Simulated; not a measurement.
# NbIr3 (Pm-3m): bands and what follows from them

What do the bands of NbIr3 (Pm-3m) imply? The runs give the Fermi surface and transport coefficients.

Method: DFT PBE, scalar-relativistic, plane waves, PAW.

6 further runs of the same task are left out: 6 set aside as unsound or not needed.

## Step 1: The starting structure

It takes space group Pm-3m (No. 221, cubic). The conventional cell has a = 3.890 Å, b = 3.890 Å, c = 3.890 Å, α = 90.00°, β = 90.00°, γ = 90.00°. Nb (site symmetry m-3m) is surrounded by 12 Ir at 2.75 Å. Around Ir (site symmetry 4/mmm) lie 4 Nb at 2.75 Å and 8 Ir at 2.75 Å.

Coordinates:

```cif
data_structure
_symmetry_space_group_name_H-M 'P 1'
_symmetry_Int_Tables_number 1
_cell_length_a 3.8900
_cell_length_b 3.8900
_cell_length_c 3.8900
_cell_angle_alpha 90.000
_cell_angle_beta 90.000
_cell_angle_gamma 90.000
_cell_volume 58.86
loop_
_atom_site_label
_atom_site_type_symbol
_atom_site_fract_x
_atom_site_fract_y
_atom_site_fract_z
_atom_site_occupancy
Nb1 Nb 0.00000 0.00000 0.00000 1
Ir1 Ir 0.00000 0.50000 0.50000 1
Ir2 Ir 0.50000 0.00000 0.50000 1
Ir3 Ir 0.50000 0.50000 0.00000 1
```

The cell is the deposited one, not relaxed. An earlier run on this cell at PBE gave 8.02 GPa at 14.716 Å³/atom (10×10×10 mesh), no gap. The cell is compressed at this level.

## Step 2: Bands on a fine mesh, Fermi surface

The input, input.yaml:

```yaml
crystal:
  lattice:
    - [3.8900006829, 0.0, 0.0]
    - [0.0, 3.8900006829, 0.0]
    - [0.0, 0.0, 3.8900006829]
  atoms:
    - { symbol: Nb, position: [0.0, 0.0, 0.0] }
    - { symbol: Ir, position: [0.0, 0.5, 0.5] }
    - { symbol: Ir, position: [0.5, 0.0, 0.5] }
    - { symbol: Ir, position: [0.5, 0.5, 0.0] }
basis:
  ecutwfc: 420
  ecutrho_ratio: 4
kpoints:
  mp_grid: { grid: [10, 10, 10] }
hamiltonian:
  xc: pbe
scf:
  occupations: { method: gaussian, width: 0.05 }
output:
  forces: true
  stress: true
  eigenvalues: true
  eigenstates:
    nscf_kmesh: { grid: [12, 12, 12] }
    de_dk: true
    e_range: [-2.5, 2.5]
  write_density: true
  write_potential: true
  elf: true
  volumetric_format: npy
```

Launch:

```bash
> dft run input.yaml --threads 4 --pin off --max-ram 9216MiB --backend cpu --events-out ev --progress --plain --runs-dir out
```

The program printed:

```text
Warning: RAYON_NUM_THREADS=4 ignored (pool sized by the plan → 4); use --threads N
Engine: dft, aarch64-unknown-linux-gnu
Pseudopotentials: kind: paw
Pseudopotential: Nb, paw, valence charge 13, recommended cutoff 420 eV (normal), Nb.paw
Pseudopotential: Ir, paw, valence charge 17, recommended cutoff 420 eV (normal), Ir.paw
Functional definition: PBE
  parameter kappa = 0.804
  parameter beta = 0.06672455060314922
  exchange = pbe_x(kappa = kappa, mu = beta*pi^2/3)
  correlation = pbe_c(beta = beta)
Crystal: 4 atoms, lattice volume = 58.864 Å³
Basis set: ecut = 420 eV, 1189 PW (Γ), exchange–correlation on 54×54×54 points (8 copies of the dense FFT grid, shifted against one another)
Bands: 39, of which v1, the nominal top of the filled ones, is band 32 counted from 1 (31 counted from 0)
Symmetry: 48 space group operations
Space group: Pm-3m (ITA 221), of the structure as read, at distance tolerance 3.9e-5 Å
k-points: 56 of 1000
Non-local potential: Nb, projectors of the file, l = 0: 3, l = 1: 2, l = 2: 2, l = 3: 1
Non-local potential: Ir, projectors of the file, l = 0: 3, l = 1: 2, l = 2: 2, l = 3: 1
PAW form: soft (Blöchl's): semilocal exchange-correlation on the pseudo side does not see the compensation charge
PAW one-centre angular grid: Nb, 590 points (default); XC on 64 Gauss nodes
PAW one-centre angular grid: Ir, 590 points (default); XC on 64 Gauss nodes
Initial density: superposition of atomic densities (neutral atoms: chi_scale 0, normalization atom), corrected by the library's trained network
Initial wavefunctions: pseudopotential atomic-orbital guess
Functional: x = pbe(κ = 0.804, μ = 0.2195149727645171), c = pbe(β = 0.06672455060314922)
SCF iter   1: F=—  HF=-40360.649947 eV  |F-HF|=—  |Δ(HF+E_count)|=         —  Δρ=7.98e-3  dr2=6.55e-2  ethr=1.77e-3  ⟨swp⟩=5.8  Hψ=7266  notcnv=0
preconditioner: auto → Kerker (q_TF=auto, 2.767 Å⁻¹)  [metal: Δε(μ)=0.030 eV  Ē_g=6.222 eV  σ=0.050 eV  W_gap=0.33  n_scr=18 (ndim 8)  ℏωp=27.4 eV  f_vac=0.000  D(μ)=2.39/eV (n_scr^D=18)]
SCF iter   2: F=—  HF=-40360.647713 eV  |F-HF|=—  |Δ(HF+E_count)|=   2.23e-3  Δρ=4.27e-3  dr2=2.01e-2  ethr=1.02e-4  ⟨swp⟩=1.1  Hψ=2639  notcnv=0  defer=8
SCF iter   3: F=—  HF=-40360.645978 eV  |F-HF|=—  |Δ(HF+E_count)|=   1.74e-3  Δρ=4.70e-4  dr2=1.91e-4  ethr=3.13e-5  ⟨swp⟩=1.6  Hψ=2280  notcnv=0  defer=8
SCF iter   4: F=—  HF=-40360.645975 eV  |F-HF|=—  |Δ(HF+E_count)|=   3.42e-6  Δρ=8.13e-5  dr2=2.82e-6  ethr=2.98e-7  ⟨swp⟩=2.0  Hψ=2940  notcnv=0  defer=8
SCF iter   5: F=—  HF=-40360.646019 eV  |F-HF|=—  |Δ(HF+E_count)|=   4.41e-5  Δρ=1.87e-5  dr2=4.41e-7  ethr=4.41e-9  ⟨swp⟩=2.1  Hψ=3658  notcnv=0  defer=8
SCF iter   6: F=—  HF=-40360.646019 eV  |F-HF|=—  |Δ(HF+E_count)|=   5.87e-8  Δρ=4.07e-6  dr2=9.82e-9  ethr=6.88e-10  ⟨swp⟩=2.2  Hψ=2698  notcnv=0  defer=8
SCF iter   7: F=—  HF=-40360.646019 eV  |F-HF|=—  |Δ(HF+E_count)|=  9.53e-10  Δρ=8.73e-7  dr2=5.66e-10  ethr=1.53e-11  ⟨swp⟩=2.0  Hψ=2905  notcnv=0  defer=8
SCF iter   8: F=—  HF=-40360.646019 eV  |F-HF|=—  |Δ(HF+E_count)|=  1.38e-10  Δρ=1.82e-7  dr2=1.86e-11  ethr=1.00e-12  ⟨swp⟩=2.0  Hψ=2979  notcnv=0  defer=8
SCF iter   9: F=-40360.646019 eV  HF=-40360.646019 eV  |F-HF|=7.28e-12  |Δ(HF+E_count)|=  2.18e-11  Δρ=2.90e-8  dr2=3.42e-13  ethr=1.00e-12  ⟨swp⟩=8.5  Hψ=9155  notcnv=0
SCF 1 converged in 9 iterations: F = -40360.646019 eV  dr2 = 3.42e-13
NSCF: frozen V_eff on 84 k-points
SCF converged after 9 iterations
Free energy (F): -40360.646019 eV
Harris-Foulkes:  -40360.646019 eV  (|F-HF|=7.28e-12)
Internal energy: -40360.643102 eV  (E = F + TS)
E sigma→0 (E₀):  -40360.644560 eV
Entropy (-TS):   -0.002917 eV (-0.729 meV/atom)
Fermi energy:    24.149096 eV
--- Per-component energies (eV) ---
  E_band       = -317.946379
  E_kinetic    = 2266.670578
  E_local      = -3994.820537  (includes V_loc(G=0)·N_el)
  E_nonlocal   = 335.092931
  E_hartree    = 1497.463996
  E_xc         = -982.370587
  E_vxc        = -1117.142676  (∫ρ·V_xc dr)
  E_paw        = -30743.029077  (= ΣΔE_a)
  E_vpaw       = -802.674842  (= ΣTr[D̂ρ^β])
  E_aug_tail   = 0.000174  (compensation charges beyond the density's cutoff)
  E_ewald      = -8739.650580
  E_smearing   = -0.002917  (= −TS)
  E_closure    = 0.000000  (closes the sum)
  Σ components = -40360.646019   (vs F -40360.646019, Δ=0.00e0)
--- Forces (eV/Å), atoms counted from 1 ---
  atom   1  Nb    -0.00000000     0.00000000    -0.00000000
  atom   2  Ir     0.00000000    -0.00000000     0.00000000
  atom   3  Ir    -0.00000000    -0.00000000    -0.00000000
  atom   4  Ir    -0.00000000    -0.00000000     0.00000000
  max |Σ_I F_I| component: 4.18e-29 eV/Å
--- Stress (GPa, compression-positive) ---
        8.016630       0.000000       0.000000
        0.000000       8.016630       0.000000
        0.000000       0.000000       8.016630
  P = ⅓ Tr σ = 8.0166 GPa (80.166 kbar)
--- Band table (eV; the first three rows and the last of 56) ---
  k-point 0: bands = ["-68.2970", "-68.2419", "-68.2419", "-31.3497", "-25.4007", "-25.4007", "-25.4007", "-25.1192", "-25.1192", "-25.1192", "-24.9320", "-24.9320", "-24.9320", "-7.4136", "-7.4136", "-7.4136", "14.2384", "16.9890", "16.9890", "17.2182", "17.6305", "17.6305", "17.6305", "21.1374", "21.1374", "21.1374", "23.6531", "23.6531", "25.1281", "25.7626", "25.7626", "25.7626", "26.5956", "26.5956", "26.5956", "27.1231", "27.1231", "28.2507", "28.2507"]
  k-point 1: bands = ["-68.2958", "-68.2431", "-68.2419", "-31.3502", "-25.3941", "-25.3941", "-25.3893", "-25.1211", "-25.1211", "-25.1198", "-24.9435", "-24.9368", "-24.9368", "-7.4222", "-7.4154", "-7.4154", "14.3857", "17.0745", "17.1097", "17.3139", "17.6924", "17.7339", "17.7339", "21.0245", "21.2136", "21.2136", "23.5154", "23.6797", "24.8659", "24.8659", "24.9693", "25.7632", "25.8686", "26.7834", "26.7834", "27.0038", "27.1087", "28.2418", "28.7297"]
  k-point 2: bands = ["-68.2924", "-68.2465", "-68.2419", "-31.3514", "-25.3756", "-25.3756", "-25.3564", "-25.1273", "-25.1273", "-25.1214", "-24.9767", "-24.9495", "-24.9495", "-7.4443", "-7.4200", "-7.4200", "14.8142", "17.2951", "17.4577", "17.5923", "17.8742", "18.0412", "18.0412", "20.7122", "21.4298", "21.4298", "23.1265", "23.6008", "23.6008", "23.7390", "24.4995", "24.5008", "25.7646", "26.2697", "26.2697", "26.6977", "26.7119", "28.2208", "29.9690"]
  k-point 55: bands = ["-68.2601", "-68.2601", "-68.2601", "-31.3444", "-25.5353", "-25.3672", "-25.3672", "-25.3672", "-24.9586", "-24.9586", "-24.9586", "-24.9435", "-24.9435", "-7.4424", "-7.4424", "-7.4424", "16.7807", "16.7807", "16.7807", "17.6683", "20.4947", "20.4947", "20.4947", "21.0890", "21.0890", "21.0890", "21.5778", "21.5778", "23.6240", "24.4108", "24.4108", "24.4108", "25.1907", "25.1907", "25.1907", "26.8786", "26.8786", "26.8786", "27.3156"]
--- Fermi surface from the table of eigenstates, both spin states counted (twice the sheets' area in a run without spin) ---
  How far the three rows differ hints at the mesh's error and does not bound it.
  reading                E - E_F (eV)   area (Å⁻²)  resistivity times mean free path along x, y, z (Ω·m²), under one mean free path over the surface
  by tetrahedra               -0.0338       24.365  1.2547e-15  1.2547e-15  1.2547e-15
  by the states' slopes  not read: the table lacks a row of a band that the level cuts (widen output.eigenstates.e_range, raise output.eigenstates.top_band)
  on every second point       -0.0179       22.124  1.3819e-15  1.3819e-15  1.3819e-15
```

Wall time 3.9 s (4 threads of Arm Neoverse V2, shared host); peak memory 0.44 GiB.

Result: volume 14.716 Å³/atom, pressure 8.02 GPa, a metal on this mesh.

Bands that cross the Fermi level on the 12×12×12 mesh (edges cut at 2.5 eV from it):

| spin | band | lowest (eV) | highest (eV) |
| --- | --- | --- | --- |
| both | 29 | -2.50 | 0.98 |
| both | 30 | -2.34 | 1.61 |
| both | 31 | -2.24 | 1.61 |
| both | 32 | -1.73 | 1.61 |
| both | 33 | -1.09 | 2.45 |

Density in a lattice plane of the grid's cell (edges 3.89 and 3.89 Å, at 0.000 of the third edge), which holds Nb and Ir.

Ten even steps from ' ' (0.19 e/Å³) to '@' (9.01 e/Å³):
```
++++++==::..                          ..::==++++
++++==--::                              ::--==++
----::....                              ....::--
......                                      ....
                                                
                  ....::::::....                
                ..::==++++++==::..              
              ..::++##%%%%%%##++::..            
              ..==**%%@@@@@@%%**==..            
              ::==##@@@@@@@@@@##==::            
              ..==**%%@@@@@@%%**==..            
              ..::++##%%%%%%##++::..            
                ..::==++++++==::..              
                  ....::::::....                
                                                
......                                      ....
----::....                              ....::--
++++==--::                              ::--==++
++++++==::..                          ..::==++++
==++++==--..                          ..--==++++
```
Columns run along the first of these edges and rows up along the second, over one cell in 24 and 20 even steps from the bottom left corner. Atoms in the plane (fractional): Nb at (0.00, 0.00), Ir at (0.50, 0.50).

ELF in the same plane.

Values, 12 rows by 12 columns:
```
0.53 0.71 0.66 0.20 0.17 0.25 0.27 0.25 0.17 0.20 0.66 0.71
0.71 0.66 0.40 0.19 0.29 0.31 0.29 0.31 0.29 0.19 0.40 0.66
0.25 0.20 0.19 0.32 0.36 0.34 0.34 0.34 0.36 0.32 0.19 0.20
0.13 0.17 0.29 0.36 0.46 0.59 0.63 0.59 0.46 0.36 0.29 0.17
0.21 0.25 0.31 0.34 0.59 0.67 0.58 0.67 0.59 0.34 0.31 0.25
0.24 0.27 0.29 0.34 0.63 0.58 0.27 0.58 0.63 0.34 0.29 0.27
0.21 0.25 0.31 0.34 0.59 0.67 0.58 0.67 0.59 0.34 0.31 0.25
0.13 0.17 0.29 0.36 0.46 0.59 0.63 0.59 0.46 0.36 0.29 0.17
0.25 0.20 0.19 0.32 0.36 0.34 0.34 0.34 0.36 0.32 0.19 0.20
0.71 0.66 0.40 0.19 0.29 0.31 0.29 0.31 0.29 0.19 0.40 0.66
0.53 0.71 0.66 0.20 0.17 0.25 0.27 0.25 0.17 0.20 0.66 0.71
0.05 0.53 0.71 0.25 0.13 0.21 0.24 0.21 0.13 0.25 0.71 0.53
```
Columns run along the first of these edges and rows up along the second, over one cell in 12 and 12 even steps from the bottom left corner. Atoms in the plane (fractional): Nb at (0.00, 0.00), Ir at (0.50, 0.50).

Both are smooth fields of the valence electrons: close to the nuclei they are not physical.

## Step 3: States of the whole zone by energy, transport at constant relaxation time

input.yaml: that of step 2 with these lines changed.

```diff
@@ -23,9 +23,2 @@
   eigenvalues: true
-  eigenstates:
-    nscf_kmesh: { grid: [12, 12, 12] }
-    de_dk: true
-    e_range: [-2.5, 2.5]
-  write_density: true
-  write_potential: true
-  elf: true
-  volumetric_format: npy
+  states_by_energy: { minimum_broadening: 0.05 }
```

Launch:

```bash
> dft run input.yaml --threads 4 --pin off --max-ram 9216MiB --backend cpu --events-out ev --progress --plain --runs-dir out
```

The program printed:

```text
Warning: RAYON_NUM_THREADS=4 ignored (pool sized by the plan → 4); use --threads N
[... 9 set-up lines as earlier in the session ...]
Crystal: 4 atoms, lattice volume = 58.864 Å³
Basis set: ecut = 420 eV, 1189 PW (Γ), exchange–correlation on 54×54×54 points (8 copies of the dense FFT grid, shifted against one another)
Bands: 39, of which v1, the nominal top of the filled ones, is band 32 counted from 1 (31 counted from 0)
[... 2 set-up lines as earlier in the session ...]
k-points: 56 of 1000
[... 8 set-up lines as earlier in the session ...]
SCF iter   1: F=—  HF=-40360.649947 eV  |F-HF|=—  |Δ(HF+E_count)|=         —  Δρ=7.98e-3  dr2=6.55e-2  ethr=1.77e-3  ⟨swp⟩=5.8  Hψ=7266  notcnv=0
preconditioner: auto → Kerker (q_TF=auto, 2.767 Å⁻¹)  [metal: Δε(μ)=0.030 eV  Ē_g=6.222 eV  σ=0.050 eV  W_gap=0.33  n_scr=18 (ndim 8)  ℏωp=27.4 eV  f_vac=0.000  D(μ)=2.39/eV (n_scr^D=18)]
SCF iter   2: F=—  HF=-40360.647713 eV  |F-HF|=—  |Δ(HF+E_count)|=   2.23e-3  Δρ=4.27e-3  dr2=2.01e-2  ethr=1.02e-4  ⟨swp⟩=1.1  Hψ=2639  notcnv=0  defer=8
SCF iter   3: F=—  HF=-40360.645978 eV  |F-HF|=—  |Δ(HF+E_count)|=   1.74e-3  Δρ=4.70e-4  dr2=1.91e-4  ethr=3.13e-5  ⟨swp⟩=1.6  Hψ=2280  notcnv=0  defer=8
SCF iter   4: F=—  HF=-40360.645975 eV  |F-HF|=—  |Δ(HF+E_count)|=   3.42e-6  Δρ=8.13e-5  dr2=2.82e-6  ethr=2.98e-7  ⟨swp⟩=2.0  Hψ=2940  notcnv=0  defer=8
SCF iter   5: F=—  HF=-40360.646019 eV  |F-HF|=—  |Δ(HF+E_count)|=   4.41e-5  Δρ=1.87e-5  dr2=4.41e-7  ethr=4.41e-9  ⟨swp⟩=2.1  Hψ=3658  notcnv=0  defer=8
SCF iter   6: F=-40360.646019 eV  HF=-40360.646019 eV  |F-HF|=3.89e-9  |Δ(HF+E_count)|=   5.89e-8  Δρ=4.11e-6  dr2=1.00e-8  ethr=1.56e-10  ⟨swp⟩=7.5  Hψ=7722  notcnv=0
SCF 1 converged in 6 iterations: F = -40360.646019 eV  dr2 = 1.00e-8
NSCF: frozen V_eff on 8 k-points
SCF converged after 6 iterations
Free energy (F): -40360.646019 eV
Harris-Foulkes:  -40360.646019 eV  (|F-HF|=3.89e-9)
Internal energy: -40360.643102 eV  (E = F + TS)
E sigma→0 (E₀):  -40360.644560 eV
Entropy (-TS):   -0.002917 eV (-0.729 meV/atom)
Fermi energy:    24.149104 eV
--- Per-component energies (eV) ---
  E_band       = -317.945959
  E_kinetic    = 2266.670121
  E_local      = -3994.818549  (includes V_loc(G=0)·N_el)
  E_nonlocal   = 335.092628
  E_hartree    = 1497.462447
  E_xc         = -982.370537
  E_vxc        = -1117.142622  (∫ρ·V_xc dr)
  E_paw        = -30743.028805  (= ΣΔE_a)
  E_vpaw       = -802.674536  (= ΣTr[D̂ρ^β])
  E_aug_tail   = 0.000174  (compensation charges beyond the density's cutoff)
  E_ewald      = -8739.650580
  E_smearing   = -0.002917  (= −TS)
  E_closure    = -0.000000  (closes the sum)
  Σ components = -40360.646019   (vs F -40360.646019, Δ=0.00e0)
--- Forces (eV/Å), atoms counted from 1 ---
  atom   1  Nb     0.00000000    -0.00000000    -0.00000000
  atom   2  Ir     0.00000000     0.00000000    -0.00000000
  atom   3  Ir    -0.00000000    -0.00000000    -0.00000000
  atom   4  Ir    -0.00000000     0.00000000     0.00000000
  max |Σ_I F_I| component: 4.22e-29 eV/Å
--- Stress (GPa, compression-positive) ---
        8.016527      -0.000000       0.000000
        0.000000       8.016527       0.000000
        0.000000       0.000000       8.016527
  P = ⅓ Tr σ = 8.0165 GPa (80.165 kbar)
--- Band table (eV; the first three rows and the last of 56) ---
  k-point 0: bands = ["-68.2970", "-68.2419", "-68.2419", "-31.3497", "-25.4006", "-25.4006", "-25.4006", "-25.1192", "-25.1192", "-25.1192", "-24.9320", "-24.9320", "-24.9320", "-7.4137", "-7.4137", "-7.4137", "14.2384", "16.9890", "16.9890", "17.2182", "17.6305", "17.6305", "17.6305", "21.1375", "21.1375", "21.1375", "23.6531", "23.6531", "25.1281", "25.7626", "25.7626", "25.7626", "26.5956", "26.5956", "26.5956", "27.1231", "27.1231", "28.2507", "28.2507"]
  k-point 1: bands = ["-68.2958", "-68.2431", "-68.2419", "-31.3502", "-25.3940", "-25.3940", "-25.3893", "-25.1211", "-25.1211", "-25.1198", "-24.9435", "-24.9368", "-24.9368", "-7.4222", "-7.4154", "-7.4154", "14.3857", "17.0745", "17.1098", "17.3139", "17.6924", "17.7339", "17.7339", "21.0245", "21.2136", "21.2136", "23.5154", "23.6797", "24.8659", "24.8659", "24.9693", "25.7632", "25.8686", "26.7834", "26.7834", "27.0038", "27.1087", "28.2418", "28.7297"]
  k-point 2: bands = ["-68.2924", "-68.2465", "-68.2419", "-31.3514", "-25.3755", "-25.3755", "-25.3564", "-25.1273", "-25.1273", "-25.1214", "-24.9767", "-24.9495", "-24.9495", "-7.4444", "-7.4201", "-7.4201", "14.8142", "17.2951", "17.4578", "17.5923", "17.8742", "18.0412", "18.0412", "20.7122", "21.4298", "21.4298", "23.1265", "23.6008", "23.6008", "23.7390", "24.4995", "24.5008", "25.7646", "26.2697", "26.2697", "26.6977", "26.7119", "28.2208", "29.9690"]
  k-point 55: bands = ["-68.2601", "-68.2601", "-68.2601", "-31.3444", "-25.5352", "-25.3671", "-25.3671", "-25.3671", "-24.9586", "-24.9586", "-24.9586", "-24.9435", "-24.9435", "-7.4425", "-7.4425", "-7.4425", "16.7807", "16.7807", "16.7807", "17.6683", "20.4948", "20.4948", "20.4948", "21.0890", "21.0890", "21.0890", "21.5778", "21.5778", "23.6240", "24.4108", "24.4108", "24.4108", "25.1908", "25.1908", "25.1908", "26.8786", "26.8786", "26.8786", "27.3156"]
```

Run time: 62 s. Hardware: 4 threads of Arm Neoverse V2, shared host; peak memory 0.91 GiB.

Result: volume 14.716 Å³/atom, pressure 8.02 GPa, a metal on this mesh.

A script then sums the file of states by energy over Fermi windows, for rigid-band transport at a constant relaxation time τ. Negative carriers are holes, and the chemical potential counts from the run's Fermi level:

| T (K) | electrons added (10¹⁹ cm⁻³) | chemical potential (eV) | σ/τ xx (10²⁰/Ω m s) | Seebeck xx (μV/K) | Lorenz xx (10⁻⁸ V²/K²) |
| --- | --- | --- | --- | --- | --- |
| 600 | 0 | -0.032 | 6.35 | 1 | 2.49 |
| 600 | 1 | -0.031 | 6.35 | 1 | 2.49 |
| 600 | -1 | -0.032 | 6.35 | 1 | 2.49 |
| 600 | 10 | -0.028 | 6.35 | 1 | 2.49 |
| 600 | -10 | -0.036 | 6.35 | 1 | 2.49 |
| 600 | 100 | 0.011 | 6.34 | 0 | 2.48 |
| 600 | -100 | -0.073 | 6.37 | 2 | 2.50 |
| 900 | 0 | -0.027 | 6.39 | 3 | 2.54 |
| 900 | 1 | -0.027 | 6.39 | 3 | 2.54 |
| 900 | -1 | -0.027 | 6.39 | 3 | 2.54 |
| 900 | 10 | -0.023 | 6.39 | 2 | 2.53 |
| 900 | -10 | -0.031 | 6.4 | 3 | 2.54 |
| 900 | 100 | 0.013 | 6.38 | 2 | 2.52 |
| 900 | -100 | -0.066 | 6.42 | 4 | 2.55 |

## Step 4: Summary of results

```
                               quantity                                            value
       Fermi-surface area, spins summed                                        24.36 Å⁻²
resistivity × mean free path, xx and zz                          1.25, 1.25 × 10⁻¹⁵ Ω m²
                  largest S²σ/τ along x  at 900 K with 100 × 10¹⁹ cm⁻³ holes, S = 4 μV/K
```

On the fine mesh the Fermi surface has sheets from 5 bands. Among the cases computed, S²σ/τ along x is largest at 900 K for hole doping of 100 × 10¹⁹ cm⁻³. That is the edge of the range tried, not a located peak. Spin–orbit coupling is left out, though the cell holds Ir; in elements this heavy it can shift levels and gaps by tenths of an eV.
